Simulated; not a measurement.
**Molecular dynamics of Cs2LiIrC6N6**

Input:

```yaml
crystal:
  lattice:
    - [0.0, 5.484135, 5.484135]
    - [5.484135, 0.0, 5.484135]
    - [5.484135, 5.484135, 0.0]
  atoms:
    - { symbol: Cs, position: [0.74681244, 0.7632926, 0.75418277] }
    - { symbol: Cs, position: [0.26908415, 0.2177995, 0.26350458] }
    - { symbol: Li, position: [0.47514685, 0.51997099, 0.54580663] }
    - { symbol: Ir, position: [-0.01042032, -0.00637713, 0.03687537] }
    - { symbol: C, position: [0.7788786, 0.16990253, 0.23395641] }
    - { symbol: C, position: [0.77817824, 0.20397259, 0.87240673] }
    - { symbol: C, position: [0.81823666, 0.80841139, 0.19740485] }
    - { symbol: C, position: [0.17386037, 0.83733117, 0.83839697] }
    - { symbol: C, position: [0.17672026, 0.18081584, 0.86641344] }
    - { symbol: C, position: [0.19808442, 0.8109547, 0.19929199] }
    - { symbol: "N", position: [0.27949087, 0.74435265, 0.71845276] }
    - { symbol: "N", position: [0.23131308, 0.32684456, 0.79371396] }
    - { symbol: "N", position: [0.699787, 0.71067857, 0.3257152] }
    - { symbol: "N", position: [0.68543674, 0.30708659, 0.7562374] }
    - { symbol: "N", position: [0.63551079, 0.24944455, 0.35870338] }
    - { symbol: "N", position: [0.31721971, 0.70873535, 0.29136292] }
basis:
  ecutwfc: 420.0
kpoints:
  mp_grid: { grid: [2, 2, 2] }
hamiltonian:
  xc: pbesol
scf:
  occupations: { method: fermi_dirac, width: 0.05 }
  lower_state_search: "off"
md:
  timestep: 1
  n_steps: 180
  ensemble: nvt_langevin
  temperature: 650.0
  initial_velocities: maxwell_boltzmann
  seed: 131180
  friction: 0.005
```

Launched with:

```bash
$ dft run input.yaml --threads 1 --pin off --max-ram 3072MiB --backend cpu --events-out ev --progress --plain --runs-dir out
```

It goes on from the last frame of an earlier run, with new velocities.

Output, in part (step lines):

```
md step     0: t =     0.00 fs  T =   609.4 K  F+E_penalty+E_count = -26927.21216441 eV  E_kin = 1.260285 eV  (11 SCF iters)
md step     1: t =     1.00 fs  T =   617.8 K  F+E_penalty+E_count = -26927.26744792 eV  E_kin = 1.277650 eV  (9 SCF iters)
md step     2: t =     2.00 fs  T =   633.9 K  F+E_penalty+E_count = -26927.30186750 eV  E_kin = 1.311095 eV  (9 SCF iters)
md step     3: t =     3.00 fs  T =   627.3 K  F+E_penalty+E_count = -26927.31671621 eV  E_kin = 1.297344 eV  (9 SCF iters)
md step     4: t =     4.00 fs  T =   574.3 K  F+E_penalty+E_count = -26927.32531572 eV  E_kin = 1.187715 eV  (9 SCF iters)
md step     5: t =     5.00 fs  T =   578.5 K  F+E_penalty+E_count = -26927.33977424 eV  E_kin = 1.196394 eV  (7 SCF iters)
md step     6: t =     6.00 fs  T =   618.4 K  F+E_penalty+E_count = -26927.36075051 eV  E_kin = 1.279001 eV  (6 SCF iters)
md step     7: t =     7.00 fs  T =   599.5 K  F+E_penalty+E_count = -26927.37280400 eV  E_kin = 1.239771 eV  (6 SCF iters)
[... lines left out ...]
md step   180: t =   180.00 fs  T =   436.6 K  F+E_penalty+E_count = -26926.95603048 eV  E_kin = 0.903041 eV  (9 SCF iters)
```

The steps, from the saved trajectory:

| time (fs) | T (K) | potential energy less start (eV) |
| --- | --- | --- |
| 0.0 | 609 | 0.000 |
| 6.0 | 618 | -0.149 |
| 12.0 | 483 | -0.059 |
| 18.0 | 356 | 0.113 |
| 24.0 | 339 | 0.202 |
| 30.0 | 391 | 0.188 |
| 36.0 | 473 | 0.102 |
| 42.0 | 622 | -0.044 |
| 48.0 | 637 | -0.105 |
| 54.0 | 594 | 0.077 |
| 60.0 | 546 | 0.145 |
| 66.0 | 610 | 0.216 |
| 72.0 | 666 | 0.108 |
| 78.0 | 730 | -0.037 |
| 84.0 | 747 | 0.054 |
| 90.0 | 679 | 0.252 |
| 96.0 | 614 | 0.356 |
| 102.0 | 568 | 0.312 |
| 108.0 | 596 | 0.339 |
| 114.0 | 490 | 0.479 |
| 120.0 | 487 | 0.451 |
| 126.0 | 539 | 0.313 |
| 132.0 | 604 | 0.205 |
| 138.0 | 610 | 0.215 |
| 144.0 | 534 | 0.407 |
| 150.0 | 521 | 0.363 |
| 156.0 | 554 | 0.290 |
| 162.0 | 501 | 0.351 |
| 168.0 | 499 | 0.383 |
| 174.0 | 447 | 0.309 |
| 180.0 | 437 | 0.256 |

The run went to its last step. The mean temperature of the second half is 16 % below the set value. A run of 0.18 ps of so small a system gives no equilibrium averages.

Mean squared displacements from the first frame to the last, about the centre of mass: Cs 0.38 Å², Li 0.28 Å², Ir 0.03 Å², C 0.29 Å², N 0.67 Å².

Last frame:

```xyz
16
Lattice="0.0000 5.4841 5.4841 5.4841 0.0000 5.4841 5.4841 5.4841 0.0000" Properties=species:S:1:pos:R:3
Cs 7.906 8.504 8.922
Cs 2.853 2.716 2.419
Li 5.394 5.550 5.835
Ir 0.385 0.050 0.110
C 2.320 5.671 6.046
C 5.752 8.954 5.312
C 6.282 5.763 9.104
C 9.421 5.416 5.243
C 5.505 5.244 2.119
C 5.769 2.053 5.866
N 8.274 5.375 5.072
N 5.331 4.864 3.224
N 6.311 5.515 7.967
N 5.758 7.819 5.140
N 3.465 5.682 6.198
N 5.886 3.220 6.036
```

Time of the run: 19 min on 1 thread of Arm Neoverse V2 (shared host), peak memory 0.72 GiB.
